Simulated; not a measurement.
# SiC: a line through an energy map, part 2 of 2

How does the energy of SiC (P6_3mc, No. 186; 8 atoms in the cell) vary with amplitude of mode 5 (257 cm⁻¹), at amplitude of mode 4 (257 cm⁻¹) = −0.076 Å?

DFT PBE, scalar-relativistic, plane waves, PAW. Earlier steps stand in the parts before.

## Step 8: Grid point (−0.076 Å, 0.038 Å)

input.yaml

```yaml
crystal:
  lattice:
    - [-3.0920366051, 0.0, 0.0]
    - [0.0, 0.0, -5.073898483]
    - [0.0, -5.3555644989, 0.0]
  atoms:
    - { symbol: Si, position: [0.4853554003, 0.9954360994, 0.1666666667] }
    - { symbol: Si, position: [0.0234509055, 0.9954360994, 0.6666666667] }
    - { symbol: Si, position: [-0.0234509055, 0.4954360994, 0.3333333333] }
    - { symbol: Si, position: [0.5146445997, 0.4954360994, 0.8333333333] }
    - { symbol: C, position: [0.4788703237, 0.6195639006, 0.1666666667] }
    - { symbol: C, position: [0.0130944392, 0.6195639006, 0.6666666667] }
    - { symbol: C, position: [-0.0130944392, 0.1195639006, 0.3333333333] }
    - { symbol: C, position: [0.5211296763, 0.1195639006, 0.8333333333] }
basis:
  ecutwfc: 520.0
kpoints:
  mp_grid: { grid: [10, 6, 6] }
hamiltonian:
  xc: pbe
  pseudopotentials: { kind: paw, paw: { folder: soft_1 } }
scf:
  occupations: { method: gaussian, width: 0.05 }
output:
  forces: true
  stress: true
  eigenvalues: true
```

On the command line:

```sh
$ dft run input.yaml --threads 2 --pin off --max-ram 4096MiB --backend cpu --events-out ev --progress --plain --runs-dir out
```

Output, cut to the lines that bear on the results:

```text
Warning: RAYON_NUM_THREADS=2 ignored (pool sized by the plan → 2); use --threads N
[...]
Pseudopotentials: kind: paw
Pseudopotential: Si, paw, valence charge 4, recommended cutoff 420 eV (normal), <dir>
Pseudopotential: C, paw, valence charge 4, recommended cutoff 420 eV (normal), <dir>
Functional definition: PBE
[...]
Crystal: 8 atoms, lattice volume = 84.022 Å³
Basis set: ecut = 520 eV, 2239 PW (Γ), exchange–correlation on 48×80×80 points (8 copies of the dense FFT grid, shifted against one another)
Bands: 24, of which v1, the nominal top of the filled ones, is band 16 counted from 1 (15 counted from 0)
Symmetry: 2 space group operations
Space group: P21 (ITA 4), of the structure as read, at distance tolerance 4.4e-5 Å
k-points: 128 of 360 (time reversal used)
[...]
SCF iter   1: F=—  HF=-3554.412333 eV  |F-HF|=—  |Δ(HF+E_count)|=         —  Δρ=1.36e-1  dr2=1.90e1  ethr=3.10e-3  ⟨swp⟩=6.4  Hψ=17607  notcnv=0  defer=2
[...]
SCF converged after 8 iterations
Free energy (F): -3548.569054 eV
[...]
E sigma→0 (E₀):  -3548.569054 eV
Fermi energy:    10.627705 eV
[...]
--- Forces (eV/Å), atoms counted from 1 ---
  atom   1  Si    -0.30898331     0.02124540     0.00008913
  atom   2  Si     0.49457188     0.02429262    -0.00122165
  atom   3  Si    -0.49457188    -0.02429262    -0.00122165
  atom   4  Si     0.30898331    -0.02124540     0.00008913
  atom   5  C     -0.19247867     0.02828994     0.00019136
  atom   6  C      0.12012524     0.02482204     0.00098334
  atom   7  C     -0.12012524    -0.02482204     0.00098334
  atom   8  C      0.19247867    -0.02828994     0.00019136
[...]
--- Stress (GPa, compression-positive) ---
       -0.298737      -0.092742       0.000000
       -0.092741      -0.027690       0.000000
        0.000000       0.000000      -0.047980
  P = ⅓ Tr σ = -0.1248 GPa (-1.248 kbar)
--- Band table (eV; the first three rows and the last of 128) ---
[... band rows left out ...]
[...]
```

Run time: 32 s. Hardware: 2 threads of Arm Neoverse N1, shared host; peak memory 0.52 GiB.

On the map this point reads 67 meV.

## Step 9: Grid point (−0.076 Å, 0.076 Å)

input.yaml

```yaml
crystal:
  lattice:
    - [-3.0920366051, 0.0, 0.0]
    - [0.0, 0.0, -5.073898483]
    - [0.0, -5.3555644989, 0.0]
  atoms:
    - { symbol: Si, position: [0.4730657657, 0.9954360994, 0.1666666667] }
    - { symbol: Si, position: [0.0223225419, 0.9954360994, 0.6666666667] }
    - { symbol: Si, position: [-0.0223225419, 0.4954360994, 0.3333333333] }
    - { symbol: Si, position: [0.5269342343, 0.4954360994, 0.8333333333] }
    - { symbol: C, position: [0.4799783785, 0.6195639006, 0.1666666667] }
    - { symbol: C, position: [0.0242295201, 0.6195639006, 0.6666666667] }
    - { symbol: C, position: [-0.0242295201, 0.1195639006, 0.3333333333] }
    - { symbol: C, position: [0.5200216215, 0.1195639006, 0.8333333333] }
basis:
  ecutwfc: 520.0
kpoints:
  mp_grid: { grid: [10, 6, 6] }
hamiltonian:
  xc: pbe
  pseudopotentials: { kind: paw, paw: { folder: soft_1 } }
scf:
  occupations: { method: gaussian, width: 0.05 }
output:
  forces: true
  stress: true
  eigenvalues: true
```

On the command line:

```sh
$ dft run input.yaml --threads 2 --pin off --max-ram 4096MiB --backend cpu --events-out ev --progress --plain --runs-dir out
```

Output, cut to the lines that bear on the results:

```text
Warning: RAYON_NUM_THREADS=2 ignored (pool sized by the plan → 2); use --threads N
[...]
[... 4 set-up lines as earlier in the session ...]
[...]
Crystal: 8 atoms, lattice volume = 84.022 Å³
Basis set: ecut = 520 eV, 2239 PW (Γ), exchange–correlation on 48×80×80 points (8 copies of the dense FFT grid, shifted against one another)
Bands: 24, of which v1, the nominal top of the filled ones, is band 16 counted from 1 (15 counted from 0)
[... 2 set-up lines as earlier in the session ...]
k-points: 128 of 360 (time reversal used)
[...]
SCF iter   1: F=—  HF=-3554.359968 eV  |F-HF|=—  |Δ(HF+E_count)|=         —  Δρ=1.35e-1  dr2=1.90e1  ethr=3.10e-3  ⟨swp⟩=6.4  Hψ=17564  notcnv=0
[...]
SCF converged after 8 iterations
Free energy (F): -3548.528635 eV
[...]
E sigma→0 (E₀):  -3548.528635 eV
Fermi energy:    10.629321 eV
[...]
--- Forces (eV/Å), atoms counted from 1 ---
  atom   1  Si    -0.56700288     0.03792609    -0.00387322
  atom   2  Si     0.46969312     0.03579200    -0.00296706
  atom   3  Si    -0.46969312    -0.03579200    -0.00296706
  atom   4  Si     0.56700288    -0.03792609    -0.00387322
  atom   5  C     -0.18446237     0.04281855     0.00368037
  atom   6  C      0.22228330     0.04487000     0.00318357
  atom   7  C     -0.22228330    -0.04487000     0.00318357
  atom   8  C      0.18446237    -0.04281855     0.00368037
[...]
--- Stress (GPa, compression-positive) ---
       -0.462181       0.047588       0.000000
        0.047588      -0.029564       0.000000
        0.000000       0.000000      -0.084664
  P = ⅓ Tr σ = -0.1921 GPa (-1.921 kbar)
--- Band table (eV; the first three rows and the last of 128) ---
[... band rows left out ...]
[...]
```

Wall time 32 s (2 threads of Arm Neoverse N1, shared host); peak memory 0.51 GiB.

That is 108 meV from the zero.

## Step 10: Variant: n_extra_bands 1

Changes to input.yaml since step 9:

```diff
@@ -23,5 +23,6 @@
   occupations: { method: gaussian, width: 0.05 }
+  n_extra_bands: 1
 output:
   forces: true
+  eigenvalues: true
   stress: true
-  eigenvalues: true
```

On the command line:

```sh
$ dft run input.yaml --threads 2 --pin off --max-ram 4096MiB --backend cpu --events-out ev --progress --plain --runs-dir out
```

Output, cut to the lines that bear on the results:

```text
Warning: RAYON_NUM_THREADS=2 ignored (pool sized by the plan → 2); use --threads N
scf.n_extra_bands = 1 over 16 filled bands (N_el = 32.0): the run solves 17 bands
[...]
[... 4 set-up lines as earlier in the session ...]
[...]
Crystal: 8 atoms, lattice volume = 84.022 Å³
Basis set: ecut = 520 eV, 2239 PW (Γ), exchange–correlation on 48×80×80 points (8 copies of the dense FFT grid, shifted against one another)
Bands: 17, of which v1, the nominal top of the filled ones, is band 16 counted from 1 (15 counted from 0)
[... 2 set-up lines as earlier in the session ...]
k-points: 128 of 360 (time reversal used)
[...]
Free energy (F): -3548.528635 eV
[...]
E sigma→0 (E₀):  -3548.528635 eV
Fermi energy:    10.629338 eV
[...]
--- Forces (eV/Å), atoms counted from 1 ---
  atom   1  Si    -0.56700034     0.03785927    -0.00392886
  atom   2  Si     0.46970353     0.03586094    -0.00290907
  atom   3  Si    -0.46970353    -0.03586094    -0.00290907
  atom   4  Si     0.56700034    -0.03785927    -0.00392886
  atom   5  C     -0.18444365     0.04283075     0.00366346
  atom   6  C      0.22227985     0.04486839     0.00317087
  atom   7  C     -0.22227985    -0.04486839     0.00317087
  atom   8  C      0.18444365    -0.04283075     0.00366346
[...]
--- Stress (GPa, compression-positive) ---
       -0.462292       0.047558       0.000000
        0.047558      -0.029708       0.000000
        0.000000       0.000000      -0.085002
  P = ⅓ Tr σ = -0.1923 GPa (-1.923 kbar)
--- Band table (eV; the first three rows and the last of 128) ---
  k-point 0: bands = ["-6.0096", "-2.7409", "-2.4980", "-1.2729", "0.8230", "1.7094", "3.1987", "4.0593", "6.1678", "6.2026", "8.0758", "8.1160", "8.3057", "9.3287", "9.4184", "9.4752", "12.2429"]
[...]
```

It took 26 s on 2 threads of Arm Neoverse N1, shared host; peak memory 0.45 GiB.

```csv
run,ending,energy change,pressure (GPa),gap (eV),force (eV/Å),cycles,time
step 9,converged,0,-0.2,2.31,0.57,8,32 s
variant,converged,0.0 meV/atom,-0.2,2.31,0.57,9,26 s
```

With the changed band count the energy agrees within 0.5 meV/atom. Cost: 9 SCF cycles against 8.

## Step 11: The run at (−0.076 Å, 0.114 Å)

input.yaml

```yaml
crystal:
  lattice:
    - [-3.0920366051, 0.0, 0.0]
    - [0.0, 0.0, -5.073898483]
    - [0.0, -5.3555644989, 0.0]
  atoms:
    - { symbol: Si, position: [0.4607761312, 0.9954360994, 0.1666666667] }
    - { symbol: Si, position: [0.0211941782, 0.9954360994, 0.6666666667] }
    - { symbol: Si, position: [-0.0211941782, 0.4954360994, 0.3333333333] }
    - { symbol: Si, position: [0.5392238688, 0.4954360994, 0.8333333333] }
    - { symbol: C, position: [0.4810864333, 0.6195639006, 0.1666666667] }
    - { symbol: C, position: [0.035364601, 0.6195639006, 0.6666666667] }
    - { symbol: C, position: [-0.035364601, 0.1195639006, 0.3333333333] }
    - { symbol: C, position: [0.5189135667, 0.1195639006, 0.8333333333] }
basis:
  ecutwfc: 520.0
kpoints:
  mp_grid: { grid: [10, 6, 6] }
hamiltonian:
  xc: pbe
  pseudopotentials: { kind: paw, paw: { folder: soft_1 } }
scf:
  occupations: { method: gaussian, width: 0.05 }
output:
  forces: true
  stress: true
  eigenvalues: true
  write_density: true
  write_potential: true
  elf: true
  volumetric_format: npy
```

On the command line:

```sh
$ dft run input.yaml --threads 2 --pin off --max-ram 4096MiB --backend cpu --events-out ev --progress --plain --runs-dir out
```

Output:

```text
[... 34 lines left out ...]
SCF 1 converged in 9 iterations: F = -3548.461332 eV  dr2 = 1.80e-8
SCF converged after 9 iterations
Free energy (F): -3548.461332 eV
Harris-Foulkes:  -3548.461332 eV  (|F-HF|=6.75e-9)
Internal energy: -3548.461332 eV  (E = F + TS)
E sigma→0 (E₀):  -3548.461332 eV
Fermi energy:    10.647540 eV
--- Per-component energies (eV) ---
  E_band       = 110.457354
  E_kinetic    = 529.890504
  E_local      = -386.960024  (includes V_loc(G=0)·N_el)
  E_nonlocal   = 180.001726
  E_hartree    = 129.031068
  E_xc         = -421.552458
  E_vxc        = -433.335450  (∫ρ·V_xc dr)
  E_paw        = -2446.218207  (= ΣΔE_a)
  E_vpaw       = -37.202130  (= ΣTr[D̂ρ^β])
  E_aug_tail   = 0.000052  (compensation charges beyond the density's cutoff)
  E_ewald      = -1132.653994
  E_smearing   = -0.000000  (= −TS)
  E_closure    = 0.000000  (closes the sum)
  Σ components = -3548.461332   (vs F -3548.461332, Δ=0.00e0)
--- Forces (eV/Å), atoms counted from 1 ---
  atom   1  Si    -0.82469217     0.06187166    -0.00516666
  atom   2  Si     0.44405783     0.05236478    -0.00044707
  atom   3  Si    -0.44405783    -0.05236478    -0.00044707
  atom   4  Si     0.82469217    -0.06187166    -0.00516666
  atom   5  C     -0.17713868     0.06051181     0.00402351
  atom   6  C      0.32514831     0.07089112     0.00162530
  atom   7  C     -0.32514831    -0.07089112     0.00162530
  atom   8  C      0.17713868    -0.06051181     0.00402351
  max |Σ_I F_I| component: 7.02e-5 eV/Å
--- Stress (GPa, compression-positive) ---
       -0.742972       0.181946       0.000000
        0.181944      -0.009421       0.000000
        0.000000       0.000000      -0.153192
  P = ⅓ Tr σ = -0.3019 GPa (-3.019 kbar)
--- Band table (eV; the first three rows and the last of 128) ---
  k-point 0: bands = ["-6.0082", "-2.7407", "-2.4962", "-1.2659", "0.8239", "1.7098", "3.2075", "4.0604", "6.1748", "6.2181", "8.0513", "8.1161", "8.3287", "9.3335", "9.3847", "9.5159", "12.2750", "13.6022", "14.0249", "15.3252", "15.8400", "16.0458", "16.3486", "16.5904"]
  k-point 1: bands = ["-5.8891", "-3.3018", "-2.3945", "-1.0029", "0.9333", "1.6830", "3.5648", "3.9284", "6.2710", "6.7176", "7.4876", "7.8694", "8.3318", "9.0167", "9.2629", "9.3564", "12.3922", "13.7584", "14.4254", "15.3768", "15.9601", "16.1174", "16.4357", "16.7228"]
  k-point 2: bands = ["-5.5351", "-4.1843", "-2.0982", "-1.1526", "1.2519", "2.0437", "3.3046", "5.1034", "5.9801", "6.5637", "7.4242", "7.6407", "7.8703", "8.5543", "8.9884", "9.1510", "12.7588", "14.1336", "14.2663", "15.9640", "16.3604", "16.4310", "16.5771", "16.7989"]
  k-point 127: bands = ["-1.9029", "-1.9029", "-1.8448", "-1.8448", "1.1650", "1.1650", "1.3060", "1.3060", "6.9394", "6.9394", "6.9834", "6.9834", "7.1789", "7.1789", "7.2555", "7.2555", "12.5940", "12.5940", "12.7114", "12.7114", "14.5491", "14.5491", "14.6523", "14.6523"]
```

Run time: 44 s. Hardware: 2 threads of Arm Neoverse N1, shared host; peak memory 0.53 GiB.

Density in a lattice plane of the grid's cell (edges 5.07 and 5.36 Å, at 0.021 of the third edge), which holds Si and C.

Values in e/Å³, 12 rows by 12 columns:
```
0.14 0.15 0.11 0.07 0.06 0.10 0.15 0.16 0.13 0.09 0.08 0.10
0.28 0.30 0.20 0.11 0.10 0.18 0.37 0.53 0.44 0.28 0.21 0.22
0.23 0.32 0.26 0.13 0.11 0.28 0.80 1.45 1.32 0.80 0.51 0.28
0.14 0.20 0.24 0.13 0.11 0.31 1.05 1.64 1.68 1.26 0.72 0.28
0.31 0.42 0.32 0.16 0.13 0.31 0.87 1.58 1.39 0.82 0.52 0.32
0.65 0.85 0.61 0.33 0.24 0.35 0.66 0.87 0.63 0.34 0.25 0.35
0.84 1.50 1.32 0.78 0.50 0.31 0.32 0.43 0.33 0.16 0.13 0.30
1.02 1.67 1.66 1.19 0.69 0.28 0.15 0.22 0.24 0.13 0.11 0.31
0.80 1.43 1.28 0.77 0.49 0.29 0.25 0.34 0.27 0.14 0.12 0.28
0.39 0.53 0.44 0.27 0.21 0.22 0.29 0.31 0.21 0.12 0.10 0.19
0.16 0.17 0.13 0.09 0.08 0.10 0.15 0.15 0.11 0.07 0.07 0.10
0.09 0.09 0.07 0.05 0.05 0.06 0.09 0.09 0.07 0.05 0.05 0.07
```
Columns run along the first of these edges and rows up along the second, over one cell in 12 and 12 even steps from the bottom left corner. Atoms in the plane (fractional): Si at (1.00, 0.67), Si at (0.50, 0.33), C at (0.62, 0.67).

ELF in the same plane.

Ten even steps from ' ' (0.02) to '@' (0.92):
```
                      ....                  
::::::..          ..::------::::....  ......
------::..        ::==********++====--::::::
--====--::..    ..--**##%%%%########**++--::
::::------..    ..==**%%##**++**%%@@%%##--::
--::::::::..    ..==**##++....==%%@@@@%%==--
==::::::::..    ..==**##==..  ==%%@@@@%%==--
--==++++==::    ..==##%%##++==**%%@@@@##==::
##%%@@%%**==::..::++%%@@@@@@%%%%%%%%##++==++
@@@@@@@@%%**++----++##@@@@@@@@%%**++==--++##
@@@@@@%%%%%%####++==++##%%@@%%**==::..::++##
%%##**++**%%@@@@##--::--==++++==::    ..==##
##++::..==%%@@@@%%==----::::::::..    ..==**
##**--::++%%@@@@%%==::----::--::..    ..==##
%%%%##**##%%%%%%**--::::--====--..    ..==##
%%%%%%########**==--::--======--..    ..--**
**####**++====--::::--======--::..    ..::++
--==----::....  ....::::::::....        ..::
......                ....                  
                                            
```
Columns run along the first of these edges and rows up along the second, over one cell in 22 and 20 even steps from the bottom left corner. Atoms in the plane (fractional): Si at (1.00, 0.67), Si at (0.50, 0.33), C at (0.62, 0.67).

Both are smooth fields of the valence electrons: close to the nuclei they are not physical.

Maxima of ELF outside the ion cores: 0.93 on the C–Si line, 0.9 Å from C.

That is 175 meV from the zero.

## Step 12: Results

The summary covers parts 1 to 2.

| amplitude of mode 5 (257 cm⁻¹), largest displacement (Å) | step | energy (meV) | slope (meV per Å) | pressure (GPa) | band gap on the k-mesh (eV) | largest force on an atom (eV/Å) |
| --- | --- | --- | --- | --- | --- | --- |
| −0.114 | 3 | 174 | −2118 | −0.29 | 2.140 | 0.72 |
| −0.076 | 5 | 107 | −1411 | −0.18 | 2.189 | 0.56 |
| −0.038 | 6 | 67 | −704 | −0.12 | 2.234 | 0.54 |
| 0.000 | 7 | 54 | 3 | −0.10 | 2.276 | 0.52 |
| 0.038 | 8 | 67 | 710 | −0.12 | 2.312 | 0.49 |
| 0.076 | 9 | 108 | 1417 | −0.19 | 2.309 | 0.57 |
| 0.114 | 11 | 175 | 2125 | −0.30 | 2.264 | 0.83 |

Energies count from the relaxed high-symmetry cell. Slopes come from the forces (and the stress, where the cell changes), not from differences of energies.

```csv
run,outcome
"step 4, run with mixing.algorithm anderson, mixing.beta 0.1, mixing.ndim 8, accuracy high, ecutwfc left out (against step 3)",+0.9 meV/atom
"step 10, run with n_extra_bands 1 (against step 9)",0.0 meV/atom
```

**Reading.** Along the line the energy is lowest at 0.000 Å, 54 meV from the zero. Energies and slopes round the minimum, fitted together, put the minimum at −0.0002 Å, with a curvature of about 19000 meV per Å². The highest point computed, at 0.114 Å, lies 121 meV above the lowest. This is one cut through a surface in two coordinates; the map's lowest point lies off it.

These are semilocal Kohn-Sham gaps, which aren't the measured quantity. Such gaps usually fall short of the measured ones.
